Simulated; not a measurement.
# C6H18ClN3Zr: a spread of methods and bases

Aim: run C6H18ClN3Zr under a spread of inputs, and see what each costs and gives.

The runs use an electronic-structure code, Gaussian basis; the settings change from run to run.

### 1 The geometry

The geometry comes from an earlier relaxation with PBE0-D4 in a triple-zeta def2 set; it is a stationary point, not always the lowest conformer. Zr takes a core potential in def2 sets; no spin-orbit term is included.

SMILES `C[N](C)[Zr]([Cl])([N](C)C)[N](C)C`, 29 atoms, charge 0, spin multiplicity 1.

Atoms are counted from 1 here; the program's logs count them from 0.

Bond lengths: C1–N2 1.445 Å, C1–H12 1.100 Å, C1–H13 1.099 Å, C1–H14 1.099 Å, N2–C3 1.438 Å, N2–Zr4 2.023 Å, C3–H15 1.092 Å, C3–H16 1.100 Å, C3–H17 1.100 Å, Zr4–Cl5 2.416 Å, Zr4–N6 2.023 Å, Zr4–N9 2.023 Å, N6–C7 1.445 Å, N6–C8 1.438 Å, C7–H18 1.099 Å, C7–H19 1.100 Å, C7–H20 1.099 Å, C8–H21 1.100 Å and more. Angles: N2–C1–H12 111.9°, N2–C1–H13 111.0°, N2–C1–H14 112.0°, H12–C1–H13 107.0°, H12–C1–H14 107.9°, H13–C1–H14 106.7°, C1–N2–C3 113.2°, C1–N2–Zr4 113.4°, C3–N2–Zr4 133.3°, N2–C3–H15 110.5°, N2–C3–H16 111.7°, N2–C3–H17 111.5°, H15–C3–H16 108.1°, H15–C3–H17 107.7°, H16–C3–H17 107.2°, N2–Zr4–Cl5 110.8°, N2–Zr4–N6 108.1°, N2–Zr4–N9 108.1° and more.

### 2 revPBE/x2c-TZVPPall

Options: charge +1, multiplicity 2, a point charge of 2.00 e beside it.

Input file in.yaml:

```yaml
crystal:
  periodic: [false, false, false]
  atoms:
    - {symbol: C, position_ang: [-1.649661, -2.447343, 0.194993]}
    - {symbol: N, position_ang: [-1.487770, -1.048211, 0.515805]}
    - {symbol: C, position_ang: [-2.330254, -0.614171, 1.596860]}
    - {symbol: Zr, position_ang: [-0.208220, -0.083552, -0.719452]}
    - {symbol: Cl, position_ang: [-0.877226, -0.349311, -3.025765]}
    - {symbol: N, position_ang: [-0.185818, 1.870896, -0.196900]}
    - {symbol: C, position_ang: [-1.442587, 2.540753, -0.438963]}
    - {symbol: C, position_ang: [0.840931, 2.752096, 0.288662]}
    - {symbol: N, position_ang: [1.645005, -0.837065, -0.418662]}
    - {symbol: C, position_ang: [2.166732, -1.873584, 0.429625]}
    - {symbol: C, position_ang: [2.638595, -0.269258, -1.300211]}
    - {symbol: H, position_ang: [-1.380634, -3.095370, 1.041771]}
    - {symbol: H, position_ang: [-1.006837, -2.735847, -0.648473]}
    - {symbol: H, position_ang: [-2.681763, -2.685655, -0.098138]}
    - {symbol: H, position_ang: [-2.178286, 0.448567, 1.796557]}
    - {symbol: H, position_ang: [-3.395536, -0.770423, 1.370939]}
    - {symbol: H, position_ang: [-2.111227, -1.163529, 2.524125]}
    - {symbol: H, position_ang: [-2.194418, 1.840438, -0.829125]}
    - {symbol: H, position_ang: [-1.856895, 2.978796, 0.480729]}
    - {symbol: H, position_ang: [-1.344273, 3.344934, -1.181606]}
    - {symbol: H, position_ang: [0.555815, 3.214695, 1.244821]}
    - {symbol: H, position_ang: [1.044553, 3.569222, -0.419212]}
    - {symbol: H, position_ang: [1.771040, 2.203081, 0.449485]}
    - {symbol: H, position_ang: [2.967614, -1.495662, 1.081697]}
    - {symbol: H, position_ang: [2.588949, -2.704040, -0.155303]}
    - {symbol: H, position_ang: [1.378761, -2.275650, 1.069759]}
    - {symbol: H, position_ang: [3.456720, 0.208188, -0.741705]}
    - {symbol: H, position_ang: [2.197540, 0.502142, -1.947140]}
    - {symbol: H, position_ang: [3.079171, -1.025157, -1.965203]}
basis:
  gaussian: {orbitals: x2c-TZVPPall, point_charges: [{charge: 2.00, position_ang: [7.525, 0.954, 0.909]}]}
total_charge: 1
magnetization: {spin_polarized: true, initial_magnetization: 1}
hamiltonian: {xc: {name: revPBE}}
output: {forces: true}
```

Launch:

```
$ dft run in.yaml --threads 11 --pin off --events-out ev --progress --plain --max-ram 174080MiB --backend cuda --devices 0, --max-vram 75GiB
```

Standard output, shortened:

```text
Functional definition: revPBE
  name "revPBE"
  cite "Zhang & Yang, Phys. Rev. Lett. 80, 890 (1998) doi:10.1103/PhysRevLett.80.890"
  cite "Perdew, Burke & Ernzerhof, Phys. Rev. Lett. 77, 3865 (1996) doi:10.1103/PhysRevLett.77.3865"
[...]
3443 factors; their error is unknown
[...]
mean field -121458.08334925 eV, -4463.5022358391 hartree, gradient 1.6e-5 eV, S^2 0.757165; 8 other end points of the search recorded, 0 dependent functions left out
[...]
reference -121458.08344528 eV, -4463.5022393683 hartree; 66, 65 occupied and 586, 587 virtual orbitals, 3443 factors
Total energy: -121458.08344528 eV, -4463.5022393683 hartree
Relativity: scalar
Atom 0 at    -1.649661    -2.447343     0.194993 Å, force     0.196913    -0.450641    -0.465462 eV/Å
Atom 1 at    -1.487770    -1.048211     0.515805 Å, force    -1.367319    -0.805837     0.635107 eV/Å
Atom 2 at    -2.330254    -0.614171     1.596860 Å, force     0.228366     0.509419     0.551433 eV/Å
Atom 3 at    -0.208220    -0.083552    -0.719452 Å, force     0.325554    -0.399082    -1.606665 eV/Å
Atom 4 at    -0.877226    -0.349311    -3.025765 Å, force     0.218460     0.085714     0.606422 eV/Å
Atom 5 at    -0.185818     1.870896    -0.196900 Å, force     0.090056     1.005531     0.092396 eV/Å
Atom 6 at    -1.442587     2.540753    -0.438963 Å, force    -0.593695     0.029808    -0.164725 eV/Å
[...]
Atom 13 at    -2.681763    -2.685655    -0.098138 Å, force    -0.212153     0.005449     0.042783 eV/Å
Atom 14 at    -2.178286     0.448567     1.796557 Å, force    -0.043802     0.197426     0.053644 eV/Å
Atom 15 at    -3.395536    -0.770423     1.370939 Å, force    -0.156738    -0.110058    -0.113978 eV/Å
Atom 16 at    -2.111227    -1.163529     2.524125 Å, force    -0.052385    -0.200541     0.119104 eV/Å
Atom 17 at    -2.194418     1.840438    -0.829125 Å, force    -0.150266    -0.091957    -0.081453 eV/Å
Atom 18 at    -1.856895     2.978796     0.480729 Å, force    -0.028655     0.106888     0.147694 eV/Å
Atom 19 at    -1.344273     3.344934    -1.181606 Å, force     0.078138     0.163205    -0.085358 eV/Å
Atom 20 at     0.555815     3.214695     1.244821 Å, force    -0.112686     0.123641     0.120093 eV/Å
Atom 21 at     1.044553     3.569222    -0.419212 Å, force    -0.053719     0.160914    -0.124035 eV/Å
Atom 22 at     1.771040     2.203081     0.449485 Å, force     0.206895    -0.136604     0.040553 eV/Å
Atom 23 at     2.967614    -1.495662     1.081697 Å, force     0.221475     0.111618     0.242633 eV/Å
Atom 24 at     2.588949    -2.704040    -0.155303 Å, force     0.029559    -0.170606    -0.094116 eV/Å
Atom 25 at     1.378761    -2.275650     1.069759 Å, force    -0.045446    -0.135894     0.177679 eV/Å
Atom 26 at     3.456720     0.208188    -0.741705 Å, force     0.365996     0.249069     0.293591 eV/Å
Atom 27 at     2.197540     0.502142    -1.947140 Å, force     0.029733     0.142970    -0.150815 eV/Å
Atom 28 at     3.079171    -1.025157    -1.965203 Å, force     0.100102    -0.133843    -0.135222 eV/Å
Dipole moment:    -1.043681     0.054049     0.967825 e Å
```

Wall time 14 s (1 × H100 with 11 threads of AMD EPYC 7R13, shared host); peak host memory 1.5 GiB.

Largest force 1.709 eV/Å, ⟨S²⟩ 0.757.

### 3 PBEsol/STO-3G

Edit in.yaml of step 2 so:

```diff
@@ -33,6 +33,4 @@
 basis:
-  gaussian: {orbitals: x2c-TZVPPall, point_charges: [{charge: 2.00, position_ang: [7.525, 0.954, 0.909]}]}
-total_charge: 1
-magnetization: {spin_polarized: true, initial_magnetization: 1}
-hamiltonian: {xc: {name: revPBE}}
+  gaussian: {orbitals: STO-3G}
+hamiltonian: {xc: {name: PBEsol}}
 output: {forces: true}
```

Launch:

```
$ dft run in.yaml --threads 11 --pin off --events-out ev --progress --plain --max-ram 174080MiB --backend cpu
```

Standard output, shortened:

```text
Functional definition: PBEsol
  name "PBEsol"
  cite "Perdew et al., Phys. Rev. Lett. 100, 136406 (2008) doi:10.1103/PhysRevLett.100.136406"
  cite "Perdew, Burke & Ernzerhof, Phys. Rev. Lett. 77, 3865 (1996) doi:10.1103/PhysRevLett.77.3865"
  parent pbesol
[...]
1329 factors; integrals over basis functions are off by at most 5.0e-5 eV
[...]
mean field -118464.86004755 eV, -4353.5033083812 hartree, gradient 1.2e-5 eV, S^2 0.000000; 0 other end points of the search recorded, 0 dependent functions left out
[...]
reference -118464.86008873 eV, -4353.5033098946 hartree; 66, 66 occupied and 33, 33 virtual orbitals, 1329 factors
Total energy: -118464.86008873 eV, -4353.5033098946 hartree
Atom 0 at    -1.649661    -2.447343     0.194993 Å, force    -0.194015    -1.311714    -0.282441 eV/Å
Atom 1 at    -1.487770    -1.048211     0.515805 Å, force     1.573216     1.448307    -1.207357 eV/Å
[...]
Atom 19 at    -1.344273     3.344934    -1.181606 Å, force     0.038741     0.517901    -0.380868 eV/Å
Atom 20 at     0.555815     3.214695     1.244821 Å, force    -0.143905     0.290506     0.516271 eV/Å
Atom 21 at     1.044553     3.569222    -0.419212 Å, force     0.127911     0.472090    -0.358558 eV/Å
Atom 22 at     1.771040     2.203081     0.449485 Å, force     0.501573    -0.365499     0.059600 eV/Å
Atom 23 at     2.967614    -1.495662     1.081697 Å, force     0.465587     0.176458     0.354699 eV/Å
Atom 24 at     2.588949    -2.704040    -0.155303 Å, force     0.256786    -0.470943    -0.289283 eV/Å
Atom 25 at     1.378761    -2.275650     1.069759 Å, force    -0.492863    -0.195911     0.329327 eV/Å
Atom 26 at     3.456720     0.208188    -0.741705 Å, force     0.504016     0.231706     0.292334 eV/Å
Atom 27 at     2.197540     0.502142    -1.947140 Å, force    -0.387166     0.395568    -0.271453 eV/Å
Atom 28 at     3.079171    -1.025157    -1.965203 Å, force     0.325033    -0.430811    -0.357621 eV/Å
Dipole moment:     0.209994     0.084228     0.721587 e Å
```

Run time: 1.7 s. Hardware: 11 threads of AMD EPYC 7R13, shared host.

Largest force 2.458 eV/Å, dipole 3.63 D.

### 4 HSE06/def2-SVP

Options: multiplicity 3, atoms shaken by 0.03 Å, D3(BJ) with three-body dispersion.

Input file in.yaml:

```yaml
crystal:
  periodic: [false, false, false]
  atoms:
    - {symbol: C, position_ang: [-1.676371, -2.468664, 0.204399]}
    - {symbol: N, position_ang: [-1.451819, -1.034679, 0.459206]}
    - {symbol: C, position_ang: [-2.346410, -0.576718, 1.554864]}
    - {symbol: Zr, position_ang: [-0.189581, -0.122751, -0.753129]}
    - {symbol: Cl, position_ang: [-0.859618, -0.365031, -3.033673]}
    - {symbol: N, position_ang: [-0.158847, 1.856901, -0.180947]}
    - {symbol: C, position_ang: [-1.429583, 2.524023, -0.384426]}
    - {symbol: C, position_ang: [0.830279, 2.687037, 0.303629]}
    - {symbol: N, position_ang: [1.645141, -0.850422, -0.385967]}
    - {symbol: C, position_ang: [2.123518, -1.899264, 0.474697]}
    - {symbol: C, position_ang: [2.643482, -0.298625, -1.285839]}
    - {symbol: H, position_ang: [-1.430773, -3.118667, 1.027765]}
    - {symbol: H, position_ang: [-1.020316, -2.792836, -0.566168]}
    - {symbol: H, position_ang: [-2.649890, -2.673309, -0.094205]}
    - {symbol: H, position_ang: [-2.197513, 0.516190, 1.840011]}
    - {symbol: H, position_ang: [-3.394265, -0.764865, 1.398667]}
    - {symbol: H, position_ang: [-2.085693, -1.159714, 2.506430]}
    - {symbol: H, position_ang: [-2.229213, 1.804104, -0.798733]}
    - {symbol: H, position_ang: [-1.831557, 2.943751, 0.518894]}
    - {symbol: H, position_ang: [-1.332827, 3.298747, -1.149181]}
    - {symbol: H, position_ang: [0.517712, 3.214825, 1.255512]}
    - {symbol: H, position_ang: [1.022793, 3.507167, -0.418192]}
    - {symbol: H, position_ang: [1.803345, 2.202685, 0.458205]}
    - {symbol: H, position_ang: [2.991251, -1.480646, 1.061841]}
    - {symbol: H, position_ang: [2.621071, -2.699822, -0.155665]}
    - {symbol: H, position_ang: [1.369428, -2.295980, 1.103878]}
    - {symbol: H, position_ang: [3.409256, 0.191153, -0.751422]}
    - {symbol: H, position_ang: [2.214853, 0.528694, -1.951247]}
    - {symbol: H, position_ang: [3.042087, -1.078376, -1.971264]}
basis:
  gaussian: {orbitals: def2-SVP}
magnetization: {spin_polarized: true, initial_magnetization: 2}
hamiltonian: {xc: {name: HSE06}, dispersion: d3bjatm}
output: {forces: true}
```

The command is unchanged.

Standard output:

```text
Functional definition: HSE06
  name "HSE06"
  cite "Heyd, Scuseria & Ernzerhof, J. Chem. Phys. 118, 8207 (2003) doi:10.1063/1.1564060"
  cite "Krukau, Vydrov, Izmaylov & Scuseria, J. Chem. Phys. 125, 224106 (2006) doi:10.1063/1.2404663"
  cite "Heyd & Scuseria, J. Chem. Phys. 120, 7274 (2004) doi:10.1063/1.1668634"
  cite "Ernzerhof & Perdew, J. Chem. Phys. 109, 3313 (1998) doi:10.1063/1.476928"
  cite "Perdew, Burke & Ernzerhof, Phys. Rev. Lett. 77, 3865 (1996) doi:10.1103/PhysRevLett.77.3865"
  parent pbe
  parameter a = 0.25
  parameter omega = 0.11/bohr
  # The whole range is PBE's own exchange, as in plane waves. The composition of these papers is wPBEh.
  exchange = pbe_x - a*pbe_x_sr(omega) + a*exact_x_sr(omega)
  correlation = pbe_c
2726 factors; integrals over basis functions are off by at most 1.4e-3 eV
210 factors; integrals over basis functions are off by at most 2.3e-7 eV
mean field evaluation 1: about -24731.5430 eV, gradient 6.9e1 eV
mean field evaluation 2: about -24629.5250 eV, gradient 1.5e2 eV
mean field evaluation 4: about -24750.1220 eV, gradient 3.7e1 eV
mean field evaluation 8: about -24757.4512 eV, gradient 1.8e0 eV
mean field evaluation 16: about -24758.1186 eV, gradient 3.5e-1 eV
mean field evaluation 32: about -24758.1208 eV, gradient 4.4e-3 eV
mean field evaluation 64: about -24751.7498 eV, gradient 2.7e1 eV
mean field evaluation 96: about -24758.1059 eV, gradient 3.7e-1 eV
mean field evaluation 128: about -24757.8160 eV, gradient 1.3e0 eV
mean field evaluation 160: about -24757.9192 eV, gradient 1.1e0 eV
mean field -24758.12075495 eV, -909.8441560875 hartree, gradient 2.4e-7 eV, S^2 2.006595; 10 other end points of the search recorded, 0 dependent functions left out
the calculation of the forces begins
reference -24758.12085653 eV, -909.8441598203 hartree; 53, 51 occupied and 212, 214 virtual orbitals, 2726 factors
Total energy: -24758.79062811 eV, -909.8687734720 hartree
Atom 0 at    -1.676371    -2.468664     0.204399 Å, force     1.695932     1.859405     0.974979 eV/Å
Atom 1 at    -1.451819    -1.034679     0.459206 Å, force    -2.294568    -1.046440     2.141750 eV/Å
Atom 2 at    -2.346410    -0.576718     1.554864 Å, force     2.181200    -0.040450     0.857541 eV/Å
Atom 3 at    -0.189581    -0.122751    -0.753129 Å, force     0.316547    -3.063995    -2.167369 eV/Å
Atom 4 at    -0.859618    -0.365031    -3.033673 Å, force    -0.435084     0.071721    -0.964172 eV/Å
Atom 5 at    -0.158847     1.856901    -0.180947 Å, force    -1.216481     3.940776     0.909566 eV/Å
Atom 6 at    -1.429583     2.524023    -0.384426 Å, force    -0.586967    -2.093941    -1.285349 eV/Å
Atom 7 at     0.830279     2.687037     0.303629 Å, force     0.962622     1.390629     0.769298 eV/Å
Atom 8 at     1.645141    -0.850422    -0.385967 Å, force     0.555911    -0.161248     0.121676 eV/Å
Atom 9 at     2.123518    -1.899264     0.474697 Å, force     2.813250     1.133939    -1.665243 eV/Å
Atom 10 at     2.643482    -0.298625    -1.285839 Å, force    -2.118499    -0.471782    -1.148727 eV/Å
Atom 11 at    -1.430773    -3.118667     1.027765 Å, force     0.126100    -0.427404     1.141596 eV/Å
Atom 12 at    -1.020316    -2.792836    -0.566168 Å, force     0.852464    -0.389484    -1.307120 eV/Å
Atom 13 at    -2.649890    -2.673309    -0.094205 Å, force    -2.508832    -0.485684    -0.749871 eV/Å
Atom 14 at    -2.197513     0.516190     1.840011 Å, force    -0.081481    -1.025445    -0.577787 eV/Å
Atom 15 at    -3.394265    -0.764865     1.398667 Å, force    -1.095133    -0.097678    -0.442488 eV/Å
Atom 16 at    -2.085693    -1.159714     2.506430 Å, force    -0.232793     0.565794    -0.779734 eV/Å
Atom 17 at    -2.229213     1.804104    -0.798733 Å, force     1.124218     0.686929     0.570440 eV/Å
Atom 18 at    -1.831557     2.943751     0.518894 Å, force    -0.191837     0.534232     0.969681 eV/Å
Atom 19 at    -1.332827     3.298747    -1.149181 Å, force     0.155742     0.412943    -0.168222 eV/Å
Atom 20 at     0.517712     3.214825     1.255512 Å, force     0.200190    -0.330034    -0.446838 eV/Å
Atom 21 at     1.022793     3.507167    -0.418192 Å, force    -0.034016     0.214948    -0.048654 eV/Å
Atom 22 at     1.803345     2.202685     0.458205 Å, force    -0.136292    -0.317629     0.123901 eV/Å
Atom 23 at     2.991251    -1.480646     1.061841 Å, force    -0.504703    -0.480017     0.252670 eV/Å
Atom 24 at     2.621071    -2.699822    -0.155665 Å, force    -0.585467     0.137896     0.522633 eV/Å
Atom 25 at     1.369428    -2.295980     1.103878 Å, force    -1.018248    -0.534248     0.852795 eV/Å
Atom 26 at     3.409256     0.191153    -0.751422 Å, force     1.774055     0.631118     0.929364 eV/Å
Atom 27 at     2.214853     0.528694    -1.951247 Å, force     0.078756    -0.862386     0.530229 eV/Å
Atom 28 at     3.042087    -1.078376    -1.971264 Å, force     0.203415     0.247532     0.083456 eV/Å
Dipole moment:     0.185400     1.098403     0.798267 e Å
```

Run time: 59 s. Hardware: 11 threads of AMD EPYC 7R13, shared host; peak memory 1.9 GiB.

Largest force 4.223 eV/Å, dipole 6.58 D, ⟨S²⟩ 2.007.

### 5 B2PLYP/def2-SVPD

Input file in.yaml:

```yaml
crystal:
  periodic: [false, false, false]
  atoms:
    - {symbol: C, position_ang: [-1.649661, -2.447343, 0.194993]}
    - {symbol: N, position_ang: [-1.487770, -1.048211, 0.515805]}
    - {symbol: C, position_ang: [-2.330254, -0.614171, 1.596860]}
    - {symbol: Zr, position_ang: [-0.208220, -0.083552, -0.719452]}
    - {symbol: Cl, position_ang: [-0.877226, -0.349311, -3.025765]}
    - {symbol: N, position_ang: [-0.185818, 1.870896, -0.196900]}
    - {symbol: C, position_ang: [-1.442587, 2.540753, -0.438963]}
    - {symbol: C, position_ang: [0.840931, 2.752096, 0.288662]}
    - {symbol: N, position_ang: [1.645005, -0.837065, -0.418662]}
    - {symbol: C, position_ang: [2.166732, -1.873584, 0.429625]}
    - {symbol: C, position_ang: [2.638595, -0.269258, -1.300211]}
    - {symbol: H, position_ang: [-1.380634, -3.095370, 1.041771]}
    - {symbol: H, position_ang: [-1.006837, -2.735847, -0.648473]}
    - {symbol: H, position_ang: [-2.681763, -2.685655, -0.098138]}
    - {symbol: H, position_ang: [-2.178286, 0.448567, 1.796557]}
    - {symbol: H, position_ang: [-3.395536, -0.770423, 1.370939]}
    - {symbol: H, position_ang: [-2.111227, -1.163529, 2.524125]}
    - {symbol: H, position_ang: [-2.194418, 1.840438, -0.829125]}
    - {symbol: H, position_ang: [-1.856895, 2.978796, 0.480729]}
    - {symbol: H, position_ang: [-1.344273, 3.344934, -1.181606]}
    - {symbol: H, position_ang: [0.555815, 3.214695, 1.244821]}
    - {symbol: H, position_ang: [1.044553, 3.569222, -0.419212]}
    - {symbol: H, position_ang: [1.771040, 2.203081, 0.449485]}
    - {symbol: H, position_ang: [2.967614, -1.495662, 1.081697]}
    - {symbol: H, position_ang: [2.588949, -2.704040, -0.155303]}
    - {symbol: H, position_ang: [1.378761, -2.275650, 1.069759]}
    - {symbol: H, position_ang: [3.456720, 0.208188, -0.741705]}
    - {symbol: H, position_ang: [2.197540, 0.502142, -1.947140]}
    - {symbol: H, position_ang: [3.079171, -1.025157, -1.965203]}
basis:
  gaussian: {orbitals: def2-SVPD}
hamiltonian: {xc: {name: B2PLYP}}
output: {forces: true}
```

Launch:

```
$ dft run in.yaml --threads 11 --pin off --events-out ev --progress --plain --max-ram 174080MiB --backend cuda --devices 0, --max-vram 75GiB
```

Standard output, shortened:

```text
Functional definition: B2PLYP
  name "B2PLYP"
  cite "Grimme, J. Chem. Phys. 124, 034108 (2006) doi:10.1063/1.2148954"
  cite "Becke, Phys. Rev. A 38, 3098 (1988) doi:10.1103/PhysRevA.38.3098"
  cite "Lee, Yang & Parr, Phys. Rev. B 37, 785 (1988) doi:10.1103/PhysRevB.37.785"
[...]
3786 factors; integrals over basis functions are off by at most 9.9e-4 eV
[...]
mean field -24746.53771954 eV, -909.4184873874 hartree, gradient 1.6e-6 eV, S^2 0.000000; 0 other end points of the search recorded, 0 dependent functions left out
14 core orbitals not correlated: weight in the atoms' cores, before any rotation towards them, 1.000 or more for the frozen orbitals, at most 0.000 for the correlated occupied ones
reference -24746.53799181 eV, -909.4184973933 hartree; 38, 38 occupied and 333, 333 virtual orbitals, 3786 factors
second order -63.69299063 eV of doubles, -0.00000000 eV of singles
[...]
Atom 19 at    -1.344273     3.344934    -1.181606 Å, force     0.026019     0.137562    -0.120703 eV/Å
Atom 20 at     0.555815     3.214695     1.244821 Å, force    -0.052452     0.079476     0.164236 eV/Å
Atom 21 at     1.044553     3.569222    -0.419212 Å, force     0.026213     0.137533    -0.122842 eV/Å
Atom 22 at     1.771040     2.203081     0.449485 Å, force     0.163162    -0.088784     0.031566 eV/Å
Atom 23 at     2.967614    -1.495662     1.081697 Å, force     0.140175     0.067590     0.111076 eV/Å
Atom 24 at     2.588949    -2.704040    -0.155303 Å, force     0.074197    -0.137371    -0.105593 eV/Å
Atom 25 at     1.378761    -2.275650     1.069759 Å, force    -0.130033    -0.074277     0.115959 eV/Å
Atom 26 at     3.456720     0.208188    -0.741705 Å, force     0.141016     0.071311     0.104161 eV/Å
Atom 27 at     2.197540     0.502142    -1.947140 Å, force    -0.056822     0.109675    -0.091241 eV/Å
Atom 28 at     3.079171    -1.025157    -1.965203 Å, force     0.075522    -0.135198    -0.105420 eV/Å
Dipole moment:     0.200390     0.080073     0.687729 e Å
```

It took 7 s on 1 × H100 with 11 threads of AMD EPYC 7R13, shared host; peak host memory 3.6 GiB.

Largest force 0.393 eV/Å, dipole 3.46 D.

### 6 B2PLYP/def2-SVP

Edit in.yaml of step 5 so:

```diff
@@ -33,4 +33,3 @@
 basis:
-  gaussian: {orbitals: def2-SVPD}
+  gaussian: {orbitals: def2-SVP}
 hamiltonian: {xc: {name: B2PLYP}}
-output: {forces: true}
```

Launch:

```
$ dft run in.yaml --threads 11 --pin off --events-out ev --progress --plain --max-ram 174080MiB --backend cpu
```

Standard output, shortened:

```text
Functional definition: B2PLYP
  name "B2PLYP"
  cite "Grimme, J. Chem. Phys. 124, 034108 (2006) doi:10.1063/1.2148954"
  cite "Becke, Phys. Rev. A 38, 3098 (1988) doi:10.1103/PhysRevA.38.3098"
  cite "Lee, Yang & Parr, Phys. Rev. B 37, 785 (1988) doi:10.1103/PhysRevB.37.785"
[...]
2725 factors; integrals over basis functions are off by at most 1.4e-3 eV
[...]
mean field -24745.81444526 eV, -909.3919075477 hartree, gradient 4.9e-6 eV, S^2 0.000000; 0 other end points of the search recorded, 0 dependent functions left out
14 core orbitals not correlated: weight in the atoms' cores, before any rotation towards them, 1.000 or more for the frozen orbitals, at most 0.000 for the correlated occupied ones
reference -24745.81472077 eV, -909.3919176727 hartree; 38, 38 occupied and 213, 213 virtual orbitals, 2725 factors
second order -59.56089879 eV of doubles, -0.00000000 eV of singles
Total energy: -24761.89616345 eV, -909.9828997906 hartree
```

Run time: 6.5 s. Hardware: 11 threads of AMD EPYC 7R13, shared host; peak memory 1.2 GiB.

[end of part 1 of 2]
